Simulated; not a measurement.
# Te3Pt2: Se on a Te site, part 2 of 3

Aim: put Se on a Te site into a supercell of Te3Pt2 (C2/m host), relax it, and see where its spin, its levels and any extra charge sit.

DFT PBE, scalar-relativistic, plane waves, PAW. The steps go on from the part before.

**3. Relaxing the defect cell**

Atoms within 3.2 Å of the site are nudged at random by about 0.03 Å, and the nearest get small starting moments, so that symmetry and spin can break.

Changes to input.yaml since step 2:

```diff
@@ -6,3 +6,3 @@
   atoms:
-    - { symbol: Te, position: [0.12184, 0.12184, 0.732728] }
+    - { symbol: Se, position: [0.1253950797, 0.115815387, 0.7327736355], spin: 0.5 }
     - { symbol: Te, position: [0.12184, 0.62184, 0.732728] }
@@ -30,5 +30,5 @@
     - { symbol: Te, position: [0.571167, 0.571167, 0.422398] }
-    - { symbol: Pt, position: [0.275172, 0.275172, 0.654279] }
-    - { symbol: Pt, position: [0.275172, 0.775172, 0.654279] }
-    - { symbol: Pt, position: [0.775172, 0.275172, 0.654279] }
+    - { symbol: Pt, position: [0.2771229874, 0.2798060648, 0.6525045343], spin: 0.5 }
+    - { symbol: Pt, position: [0.2773015111, 0.7721973767, 0.6537674234], spin: 0.5 }
+    - { symbol: Pt, position: [0.7770024202, 0.280993521, 0.6536909887], spin: 0.5 }
     - { symbol: Pt, position: [0.775172, 0.775172, 0.654279] }
@@ -46,2 +46,4 @@
     - { symbol: Pt, position: [0.826148, 0.826148, 0.958268] }
+magnetization:
+  spin_polarized: true
 basis:
@@ -59,5 +61,10 @@
   stress: false
-  eigenvalues: true
+  eigenvalues: false
   bader: false
-  write_density: true
+  write_density: false
   volumetric_format: npy
+  populations: true
+relax:
+  adjacent_minimum: "off"
+  max_steps: 30
+  f_tol: 0.05
```

Launch:

```bash
$ dft run input.yaml --threads 8 --pin off --max-ram 16384MiB --backend cpu --events-out ev --progress --plain --runs-dir out
```

The log of the run:

```text
settings of this run that can trade accuracy for cost: output.eigenvalues: false. Do not mix this run's numbers with those of runs without the same settings; the input reference describes each key
Warning: RAYON_NUM_THREADS=8 ignored (pool sized by the plan → 8); use --threads N
Engine: dft, aarch64-unknown-linux-gnu
Pseudopotentials: kind: paw
Pseudopotential: Se, paw, valence charge 16, recommended cutoff 420 eV (normal), Se.paw
Pseudopotential: Te, paw, valence charge 16, recommended cutoff 420 eV (normal), Te.paw
Pseudopotential: Pt, paw, valence charge 18, recommended cutoff 420 eV (normal), Pt.paw
Functional definition: PBE
  parameter kappa = 0.804
  parameter beta = 0.06672455060314922
  exchange = pbe_x(kappa = kappa, mu = beta*pi^2/3)
  correlation = pbe_c(beta = beta)
Crystal: 40 atoms, lattice volume = 993.035 Å³
Basis set: ecut = 420 eV, 19463 PW (Γ), exchange–correlation on 108×108×240 points (8 copies of the dense FFT grid, shifted against one another)
Bands: 405, of which v1, the nominal top of the filled ones, is band 336 counted from 1 (335 counted from 0)
Symmetry: 1 space group operations
Space group: P1 (ITA 1), of the structure as read, at distance tolerance 1.0e-4 Å
Magnetic group: BNS 1.1 (UNI 1), of the structure as read, at distance tolerance 1.0e-4 Å
k-points: 4
Non-local potential: Se, projectors of the file, l = 0: 2, l = 1: 2, l = 2: 3, l = 3: 1
Non-local potential: Te, projectors of the file, l = 0: 2, l = 1: 2, l = 2: 2, l = 3: 2
Non-local potential: Pt, projectors of the file, l = 0: 3, l = 1: 2, l = 2: 2, l = 3: 1
PAW form: soft (Blöchl's): semilocal exchange-correlation on the pseudo side does not see the compensation charge
PAW one-centre angular grid: Se, 590 points (default); XC on 64 Gauss nodes
PAW one-centre angular grid: Te, 590 points (default); XC on 64 Gauss nodes
PAW one-centre angular grid: Pt, 590 points (default); XC on 64 Gauss nodes
Initial density: superposition of atomic densities (chi_scale 0.1, normalization cell)
Starting moments: Σ|m| = 2 μB on 4 of 40 sites
Initial wavefunctions: pseudopotential atomic-orbital guess
Functional: x = pbe(κ = 0.804, μ = 0.2195149727645171), c = pbe(β = 0.06672455060314922)
SCF iter   1: F=—  HF=-366394.696855 eV  |F-HF|=—  |Δ(HF+E_count)|=         —  Δρ=2.79e-2 (↑2.79e-2 ↓2.66e-2)  dr2=2.43e1  dr2_m=1.35e-1  M=0.262 μB ∫|m|=0.896 μB  β_m=0.30  ethr=3.10e-3  ⟨swp⟩=6.0  Hψ=11763  notcnv=0  defer=19
Mixer restart at iter 1: flushing history
preconditioner: auto → Resta (q_TF=auto, 2.556 Å⁻¹)  ε∞=6.6  [insulator: Δε(μ)=0.078 eV  Ē_g=8.700 eV  σ=0.050 eV  W_gap=0.54  n_scr=284 (ndim 8)  ℏωp=20.5 eV  f_vac=0.014  D(μ)=28.24/eV (n_scr^D=190)  ε∞_Penn≈6.6]
spin=Collinear: Resta preconditioning applied to the charge; magnetization (m = ρ↑ − ρ↓) channel mixes plain (no charge-response kernel on spin).
SCF iter   2: F=—  HF=-366391.491028 eV  |F-HF|=—  |Δ(HF+E_count)|=    3.21e0  Δρ=1.64e-2 (↑1.64e-2 ↓1.53e-2)  dr2=6.08e0  dr2_m=8.15e-2  M=0.206 μB ∫|m|=0.752 μB  β_m=0.43  ethr=3.10e-3  ⟨swp⟩=2.0  Hψ=4268  notcnv=0  defer=488
preconditioner: auto → Kerker (q_TF=auto, 2.556 Å⁻¹)  [metal: Δε(μ)=0.061 eV  Ē_g=8.773 eV  σ=0.050 eV  W_gap=0.47  n_scr=284 (ndim 8)  ℏωp=20.5 eV  f_vac=0.015  D(μ)=29.13/eV (n_scr^D=190)]
spin=Collinear: Kerker preconditioning applied to the charge; magnetization (m = ρ↑ − ρ↓) channel mixes plain (no charge-response kernel on spin).
SCF iter   3: F=—  HF=-366391.014963 eV  |F-HF|=—  |Δ(HF+E_count)|=   4.76e-1  Δρ=7.23e-3 (↑7.23e-3 ↓6.85e-3)  dr2=2.23e0  dr2_m=2.72e-2  M=0.121 μB ∫|m|=0.496 μB  β_m=0.71  ethr=9.04e-4  ⟨swp⟩=2.0  Hψ=4174  notcnv=0  defer=496
SCF iter   4: F=—  HF=-366390.886340 eV  |F-HF|=—  |Δ(HF+E_count)|=   1.29e-1  Δρ=2.09e-3 (↑2.09e-3 ↓2.01e-3)  dr2=3.85e-1  dr2_m=2.07e-3  M=0.012 μB ∫|m|=0.174 μB  β_m=0.70  ethr=3.31e-4  ⟨swp⟩=2.0  Hψ=3772  notcnv=0  defer=496
SCF iter   5: F=—  HF=-366390.847203 eV  |F-HF|=—  |Δ(HF+E_count)|=   3.91e-2  Δρ=6.48e-4 (↑6.32e-4 ↓6.48e-4)  dr2=8.56e-2  dr2_m=1.82e-4  M=-0.006 μB ∫|m|=0.059 μB  β_m=0.84  ethr=5.74e-5  ⟨swp⟩=2.0  Hψ=4175  notcnv=0  defer=496
preconditioner: auto → Resta (q_TF=auto, 2.556 Å⁻¹)  ε∞=6.5  [insulator: Δε(μ)=0.066 eV  Ē_g=8.785 eV  σ=0.050 eV  W_gap=0.62  n_scr=284 (ndim 8)  ℏωp=20.5 eV  f_vac=0.020  D(μ)=32.14/eV (n_scr^D=230)  ε∞_Penn≈6.5]
spin=Collinear: Resta preconditioning applied to the charge; magnetization (m = ρ↑ − ρ↓) channel mixes plain (no charge-response kernel on spin).
SCF iter   6: F=—  HF=-366390.848797 eV  |F-HF|=—  |Δ(HF+E_count)|=         —  Δρ=4.47e-4 (↑4.47e-4 ↓4.00e-4)  dr2=1.09e-1  dr2_m=2.72e-5  M=-0.005 μB ∫|m|=0.011 μB  β_m=0.84  ethr=1.27e-5  ⟨swp⟩=2.0  Hψ=4113  notcnv=0  defer=496
SCF iter   7: F=—  HF=-366390.860913 eV  |F-HF|=—  |Δ(HF+E_count)|=   1.21e-2  Δρ=6.50e-4 (↑6.50e-4 ↓6.38e-4)  dr2=4.85e-1  dr2_m=5.31e-6  M=-0.003 μB ∫|m|=0.006 μB  β_m=0.59  ethr=1.27e-5  ⟨swp⟩=2.0  Hψ=3532  notcnv=0  defer=496  recentre
SCF iter   8: F=—  HF=-366390.846217 eV  |F-HF|=—  |Δ(HF+E_count)|=   1.47e-2  Δρ=1.15e-4 (↑1.15e-4 ↓1.14e-4)  dr2=1.64e-3  dr2_m=1.87e-6  M=-0.003 μB ∫|m|=0.006 μB  β_m=0.79  ethr=1.27e-5  ⟨swp⟩=1.0  Hψ=3728  notcnv=0  defer=496
SCF iter   9: F=—  HF=-366390.846530 eV  |F-HF|=—  |Δ(HF+E_count)|=   3.13e-4  Δρ=7.58e-5 (↑7.58e-5 ↓7.42e-5)  dr2=1.81e-3  dr2_m=4.42e-7  M=-0.002 μB ∫|m|=0.003 μB  β_m=0.79  ethr=2.44e-7  ⟨swp⟩=2.0  Hψ=4232  notcnv=0  defer=496
SCF iter  10: F=—  HF=-366390.846540 eV  |F-HF|=—  |Δ(HF+E_count)|=   9.64e-6  Δρ=3.74e-5 (↑3.74e-5 ↓3.59e-5)  dr2=2.63e-4  dr2_m=1.58e-7  M=-0.001 μB ∫|m|=0.002 μB  β_m=0.70  ethr=2.44e-7  ⟨swp⟩=2.0  Hψ=3368  notcnv=0  defer=496
SCF iter  11: F=—  HF=-366390.846540 eV  |F-HF|=—  |Δ(HF+E_count)|=   8.02e-7  Δρ=1.77e-5 (↑1.77e-5 ↓1.57e-5)  dr2=2.95e-5  dr2_m=8.66e-8  M=-0.001 μB ∫|m|=0.002 μB  β_m=0.77  ethr=3.92e-8  ⟨swp⟩=2.0  Hψ=3320  notcnv=0  defer=496
SCF iter  12: F=-366390.846537 eV  HF=-366390.846546 eV  |F-HF|=9.41e-6  |Δ(HF+E_count)|=   5.66e-6  Δρ=1.24e-5 (↑1.23e-5 ↓1.24e-5)  dr2=1.34e-5  dr2_m=9.10e-9  M=-0.001 μB ∫|m|=0.001 μB  ethr=4.39e-9  ⟨swp⟩=1.0  Hψ=7722  notcnv=0
WARN: the starting moments were not kept: the SCF closed with an absolute magnetisation of 1.0e-3 μB, where they sum to 2 μB in size (4 sites). That is at most 0.1 of that sum. Measured as dr2_m measures the in/out step, that magnetisation stands 9.9e-9 eV from none, at or under the dr2_threshold of 6.3e-5 eV: it is no larger than a step whose dr2_m would equal this threshold. The system may hold no moment; this SCF shows only that its start led to no more than that. To try another start: raise the starting moments (crystal.atoms[].spin, magnetization.per_species, magnetization.initial_magnetization, or on a non-collinear deck that types none of these the spinor_matrix: blocks that start its atoms; where the total moment is fixed, keep their sum and leave initial_magnetization as it is; typed ones take the place of any that the run laid by itself, positive ones on a crystal's lanthanoids without a Hubbard term where scf.initial_density.shell_occupations: [] is typed) or, if the notice of its spin-set hold's release reads "site moments contracting" or "site moments show no strong build", lengthen the hold (scf.mixing.spin_hold: { on: { confirm: 4 } }). Each may lead to a state that holds a moment. A second SCF, from the converged charge density, with the starting moments and any scf.initial_density.shell_occupations laid on it anew, would have followed, and was not run: the deck does not ask for one (magnetization.retry_lost_moments is false, the default). To let it run, set magnetization.retry_lost_moments: true and run the deck again, where that key's refused combinations let it; where memory then withholds it, that run's warning says so.
SCF 1 converged in 12 iterations: F = -366390.846537 eV  dr2 = 1.34e-5
relax step   1: F+E_penalty+E_count = -366390.84653675 eV  Δ(F+E_penalty+E_count) = +0.000e0 eV  max|allowed force component| = 8.904e-1 eV/Å  Δτ_max = 0.0000 Å  (12 SCF iters, dr2 threshold 6.25e-5 eV, accepted)
[... from here on, the SCF cycles and remarks between the steps are left out ...]
relax step   2: F+E_penalty+E_count = -366390.49153077 eV  Δ(F+E_penalty+E_count) = +3.550e-1 eV  max|allowed force component| = 8.632e-1 eV/Å  Δτ_max = 0.1948 Å  (10 SCF iters, dr2 threshold 4.96e-5 eV, rejected (line search))
relax step   3: F+E_penalty+E_count = -366391.09796641 eV  Δ(F+E_penalty+E_count) = -2.514e-1 eV  max|allowed force component| = 3.540e-1 eV/Å  Δτ_max = 0.0947 Å  (15 SCF iters, accepted)
relax step   4: F+E_penalty+E_count = -366391.10723769 eV  Δ(F+E_penalty+E_count) = -9.271e-3 eV  max|allowed force component| = 2.114e-1 eV/Å  Δτ_max = 0.0320 Å  (7 SCF iters, dr2 threshold 7.83e-6 eV, accepted)
relax step   5: F+E_penalty+E_count = -366391.11807123 eV  Δ(F+E_penalty+E_count) = -1.083e-2 eV  max|allowed force component| = 4.840e-2 eV/Å  Δτ_max = 0.0566 Å  (8 SCF iters, dr2 threshold 7.06e-6 eV, accepted)
relax step   6: F+E_penalty+E_count = -366391.11807335 eV  Δ(F+E_penalty+E_count) = -2.115e-6 eV  max|allowed force component| = 4.842e-2 eV/Å  Δτ_max = 0.0000 Å  (5 SCF iters, accepted)
relax step   7: F+E_penalty+E_count = -366391.12156129 eV  Δ(F+E_penalty+E_count) = -3.488e-3 eV  max|allowed force component| = 7.841e-2 eV/Å  Δτ_max = 0.0640 Å  (12 SCF iters, accepted)
relax step   8: F+E_penalty+E_count = -366391.12848322 eV  Δ(F+E_penalty+E_count) = -6.922e-3 eV  max|allowed force component| = 1.772e-2 eV/Å  Δτ_max = 0.0312 Å  (7 SCF iters, dr2 threshold 6.15e-6 eV, accepted)
relax step   9: F+E_penalty+E_count = -366391.12848476 eV  Δ(F+E_penalty+E_count) = -1.538e-6 eV  max|allowed force component| = 1.784e-2 eV/Å  Δτ_max = 0.0000 Å  (5 SCF iters, accepted)
SCF converged after 5 iterations
Magnetization: 0.0000 μB (336.0000 up, 336.0000 down)
Absolute magnetization: 0.0000 μB (∫|ρ↑−ρ↓|, with the PAW one-centre terms)
Spin contamination: 0.0000 ħ² per cell (⟨S²⟩ above its minimum at these occupations)
Per-site moments (μB) at R_I (Å): [(-1.1929662961632168e-7, 1.0754854029796377), (2.4800409317669408e-9, 1.1161617793889547), (-1.0716602937668856e-8, 1.1157661907948715), (-3.240145324990041e-9, 1.1193060116144016), (1.2173737296886167e-7, 1.08709865644756), (4.297348752696057e-8, 1.086118302250407), (8.801936054635136e-8, 1.0868399873923136), (1.8011669889606732e-8, 1.0854344456182718), (5.4292538171364215e-8, 1.10762218227172), (1.725887162110182e-8, 1.1115780982433607), (2.6433707646735857e-8, 1.1116129846654166), (1.01384801522609e-8, 1.1114574271082702), (1.5078796453656686e-9, 1.1162372537594387), (-6.237351634659861e-9, 1.1173433502997028), (-5.816611873011418e-9, 1.1171165500965161), (4.9038322221963874e-9, 1.1162627612272122), (1.0538553308940533e-7, 1.0869237044321516), (2.613331305486971e-8, 1.0858297438232156), (8.264093431755688e-8, 1.085323237976664), (-9.721078562765939e-9, 1.0863976961190092), (1.955061167511537e-8, 1.112546861431422), (9.70214135269142e-9, 1.1132613146266381), (1.0956855254223504e-8, 1.1131795625927317), (1.4274512651077886e-8, 1.1129760137487323), (-1.1060330239580273e-8, 1.0767722042854597), (7.360672275886642e-9, 1.0754854029796377), (-7.14954196763743e-9, 1.0763615551150019), (-3.813990597781214e-9, 1.1119581394957976), (-4.0759633283374784e-9, 1.1131795625927317), (-5.9285967575641475e-9, 1.1128155463574516), (-5.733932688673736e-9, 1.112546861431422), (-6.270177836507828e-9, 1.1132613146266381), (3.066779060905239e-8, 1.085323237976664), (3.360470390671351e-8, 1.0863976961190092), (3.35117438191856e-8, 1.0869237044321516), (3.546597680583441e-8, 1.0872866340563079), (2.0125617509178925e-8, 1.086118302250407), (3.755931983675208e-8, 1.0858491070803828), (2.0864564418378248e-8, 1.0854344456182718), (2.637887899274615e-8, 1.0882040964607707)]
Free energy (F): -366391.128485 eV
Harris-Foulkes:  -366391.128485 eV  (|F-HF|=3.22e-8)
Internal energy: -366391.093944 eV  (E = F + TS)
E sigma→0 (E₀):  -366391.111214 eV
Entropy (-TS):   -0.034541 eV (-0.864 meV/atom)
Fermi energy:    12.945504 eV
--- Per-component energies (eV) ---
  E_band       = -10014.964641
  E_kinetic    = 14481.806910
  E_local      = -70067.797500  (includes V_loc(G=0)·N_el)
  E_nonlocal   = -4543.543253
  E_hartree    = 35307.172510
  E_xc         = -7157.125466
  E_vxc        = -7346.854916  (∫ρ·V_xc dr)
  E_paw        = -260417.545887  (= ΣΔE_a)
  E_vpaw       = -13152.925322  (= ΣTr[D̂ρ^β])
  E_aug_tail   = -0.001250  (compensation charges beyond the density's cutoff)
  E_ewald      = -73994.060008
  E_smearing   = -0.034541  (= −TS)
  E_closure    = 0.000000  (closes the sum)
  Σ components = -366391.128485   (vs F -366391.128485, Δ=0.00e0)
--- Forces (eV/Å), atoms counted from 1 ---
  atom   1  Se    -0.00282161     0.00658492    -0.00525347
  atom   2  Te    -0.00050849     0.00036355     0.00107979
  atom   3  Te    -0.00026569     0.00039918     0.00240636
  atom   4  Te    -0.00000141     0.00249449     0.00241793
  atom   5  Te    -0.00190052     0.00280150     0.00168567
  atom   6  Te    -0.00286311     0.00298925    -0.00361722
  atom   7  Te    -0.00179699     0.00360966    -0.00035336
  atom   8  Te    -0.00102152     0.00296513    -0.00168657
  atom   9  Te     0.00878859    -0.00017391     0.01437553
  atom  10  Te     0.01024820     0.00411188    -0.00158171
  atom  11  Te     0.01642504     0.00840879    -0.00119602
  atom  12  Te     0.00555414     0.00506262    -0.00059140
  atom  13  Te     0.00028933    -0.00297230    -0.00370691
  atom  14  Te     0.00098357    -0.00313424     0.00093312
  atom  15  Te    -0.00027300    -0.00400407     0.00092911
  atom  16  Te     0.00119128    -0.00299389    -0.00133573
  atom  17  Te     0.00323980     0.00250458     0.00354919
  atom  18  Te     0.00613531     0.00470170    -0.00044451
  atom  19  Te     0.00410156     0.00373679     0.00039044
  atom  20  Te     0.00542400     0.00341759     0.00697235
  atom  21  Te    -0.00874022    -0.00505832    -0.00027306
  atom  22  Te    -0.00722221    -0.00195641    -0.00106958
  atom  23  Te    -0.00677303    -0.00518969     0.00057048
  atom  24  Te    -0.00627227    -0.00215911     0.00051618
  atom  25  Pt    -0.01784270    -0.00303336    -0.00607096
  atom  26  Pt     0.00722638     0.00584631    -0.00673519
  atom  27  Pt    -0.00267285    -0.01130470    -0.00584476
  atom  28  Pt    -0.00243651    -0.00176357     0.00023119
  atom  29  Pt    -0.00025462     0.00094800     0.00041273
  atom  30  Pt     0.00272314     0.00240304     0.00030255
  atom  31  Pt     0.00140855     0.00096663    -0.00045783
  atom  32  Pt    -0.00105031     0.00203951     0.00245265
  atom  33  Pt    -0.00497835    -0.00268395     0.00049417
  atom  34  Pt    -0.00299180    -0.00207846     0.00235480
  atom  35  Pt    -0.00300487    -0.00162893    -0.00009401
  atom  36  Pt    -0.00518756    -0.00450015     0.00113047
  atom  37  Pt     0.00232128    -0.00345379    -0.00123613
  atom  38  Pt     0.00191534    -0.00004566     0.00005933
  atom  39  Pt     0.00085769    -0.00610110     0.00061585
  atom  40  Pt     0.00204559    -0.00211872    -0.00235794
  max |Σ_I F_I| component: 2.64e-5 eV/Å
--- Relaxed structure (9 steps of the walk, 8 accepted, 0 SCFs on fresh bases) ---
  F+E_penalty+E_count = -366391.12848476 eV   max|allowed force component| = 1.784e-2 eV/Å
  atoms:
    - { symbol: Se, position: [0.12161221552412135, 0.11847166515320025, 0.7256999451974838] }
    - { symbol: Te, position: [0.12153368248896591, 0.6203270881548842, 0.733704961179619] }
    - { symbol: Te, position: [0.6231604656537619, 0.11872165711348667, 0.7336635234768374] }
    - { symbol: Te, position: [0.6232326201182871, 0.6202706608322847, 0.7340668453686532] }
    - { symbol: Te, position: [0.48031321974608, 0.481813185821094, 0.8867194653101171] }
    - { symbol: Te, position: [0.4795354071462395, 0.9822175468520091, 0.885909379613409] }
    - { symbol: Te, position: [0.9806309527184605, 0.4810532929010496, 0.885918760449171] }
    - { symbol: Te, position: [0.9806869746274856, 0.9820715698540119, 0.8860666087749238] }
    - { symbol: Te, position: [0.4309011093550683, 0.42835277118652737, 0.5817781173860146] }
    - { symbol: Te, position: [0.43015259655322563, 0.9272706069763084, 0.5768688246478606] }
    - { symbol: Te, position: [0.9299647971337688, 0.42739482607739654, 0.5768656416597339] }
    - { symbol: Te, position: [0.9302016551252767, 0.9275787443689529, 0.576767932125441] }
    - { symbol: Te, position: [0.37922144572781985, 0.3793978614618994, 0.26754173707377404] }
    - { symbol: Te, position: [0.3790463011007074, 0.879271588530582, 0.26722539274419854] }
    - { symbol: Te, position: [0.8790510485347202, 0.379298923356464, 0.2672110399856978] }
    - { symbol: Te, position: [0.8789728238514612, 0.879155515450008, 0.26758440143588647] }
    - { symbol: Te, position: [0.018342090103380202, 0.019849933231134306, 0.1121029859197164] }
    - { symbol: Te, position: [0.01845240377998718, 0.5196202400089511, 0.11191808730047842] }
    - { symbol: Te, position: [0.5181978584448559, 0.019816548260960125, 0.1119137810854611] }
    - { symbol: Te, position: [0.5184687601071463, 0.5199347286091056, 0.11213883652901994] }
    - { symbol: Te, position: [0.07145866442734201, 0.07187939782251139, 0.42395607874410496] }
    - { symbol: Te, position: [0.07170242413586643, 0.5715415243705242, 0.42420022097215154] }
    - { symbol: Te, position: [0.5711466108800951, 0.07207222350553526, 0.42417997405558844] }
    - { symbol: Te, position: [0.5712670708822898, 0.5715948061657234, 0.424092619303426] }
    - { symbol: Pt, position: [0.27438075956821206, 0.27167596710899844, 0.6554752485286194] }
    - { symbol: Pt, position: [0.27438906371049393, 0.7775801473102824, 0.6555333122451448] }
    - { symbol: Pt, position: [0.7803673611384445, 0.27172047218192724, 0.6555382896441926] }
    - { symbol: Pt, position: [0.7761440929341177, 0.7734358463248121, 0.654442532426484] }
    - { symbol: Pt, position: [0.2253637903127729, 0.22569635642771183, 0.346086878898341] }
    - { symbol: Pt, position: [0.22528349430420264, 0.725774840264121, 0.3462087945796295] }
    - { symbol: Pt, position: [0.7254853845739173, 0.2255725334679732, 0.3461922537492572] }
    - { symbol: Pt, position: [0.7253197210279728, 0.7256329136138496, 0.34652513596040146] }
    - { symbol: Pt, position: [0.17363579411145574, 0.17486295967063709, 0.04156012471933821] }
    - { symbol: Pt, position: [0.17385775641333914, 0.6747089402225479, 0.04147432519120712] }
    - { symbol: Pt, position: [0.6734624567573861, 0.17507817270789255, 0.04148849724400505] }
    - { symbol: Pt, position: [0.6735963967795924, 0.6747856684029323, 0.04116577562014294] }
    - { symbol: Pt, position: [0.32490430242403967, 0.32619308637920286, 0.9570029918005195] }
    - { symbol: Pt, position: [0.3248468629764909, 0.8272597417083617, 0.9569223498271219] }
    - { symbol: Pt, position: [0.8259963254324696, 0.3260486336153619, 0.9569373978481506] }
    - { symbol: Pt, position: [0.8251792377686786, 0.8264531640287818, 0.9565225132786765] }
--- Löwdin populations: 40 sites ---
  site symbol       q [e]    m [muB]
     0     Se     16.2847    -0.0000
     1     Te     15.9767     0.0000
     2     Te     15.9761    -0.0000
     3     Te     15.9838    -0.0000
     4     Te     15.9116     0.0000
     5     Te     15.8968     0.0000
     6     Te     15.8965     0.0000
     7     Te     15.8899     0.0000
     8     Te     15.9228     0.0000
     9     Te     15.9857     0.0000
    10     Te     15.9856     0.0000
    11     Te     15.9890     0.0000
    12     Te     15.9853     0.0000
    13     Te     15.9915    -0.0000
    14     Te     15.9916    -0.0000
    15     Te     15.9842     0.0000
    16     Te     15.9152     0.0000
    17     Te     15.9108     0.0000
    18     Te     15.9110     0.0000
    19     Te     15.9065    -0.0000
    20     Te     15.9889     0.0000
    21     Te     15.9987     0.0000
    22     Te     15.9988     0.0000
    23     Te     15.9946     0.0000
    24     Pt     17.7290     0.0000
    25     Pt     17.7279     0.0000
    26     Pt     17.7279     0.0000
    27     Pt     17.7657    -0.0000
    28     Pt     17.7644    -0.0000
    29     Pt     17.7664    -0.0000
    30     Pt     17.7663    -0.0000
    31     Pt     17.7624    -0.0000
    32     Pt     17.8896     0.0000
    33     Pt     17.8941     0.0000
    34     Pt     17.8939     0.0000
    35     Pt     17.8944     0.0000
    36     Pt     17.8917     0.0000
    37     Pt     17.8913     0.0000
    38     Pt     17.8914     0.0000
    39     Pt     17.8886     0.0000
  spilling = 0.005325 (of n_electrons = 672.000000)
settings of this run that can trade accuracy for cost: output.eigenvalues: false. Do not mix this run's numbers with those of runs without the same settings; the input reference describes each key
```

Run time: 6 min. Hardware: 8 threads of Arm Neoverse V2, shared host; peak memory 10 GiB.

| step | energy from step 1 (eV) | largest force component (eV/Å) |
| --- | --- | --- |
| 1 | 0.000 | 0.890 |
| 2 | 0.355 | 0.863 |
| 3 | -0.251 | 0.354 |
| 4 | -0.261 | 0.211 |
| 5 | -0.272 | 0.048 |
| 6 | -0.272 | 0.048 |
| 7 | -0.275 | 0.078 |
| 8 | -0.282 | 0.018 |
| 9 | -0.282 | 0.018 |

(Continued in part 3 of 3.)
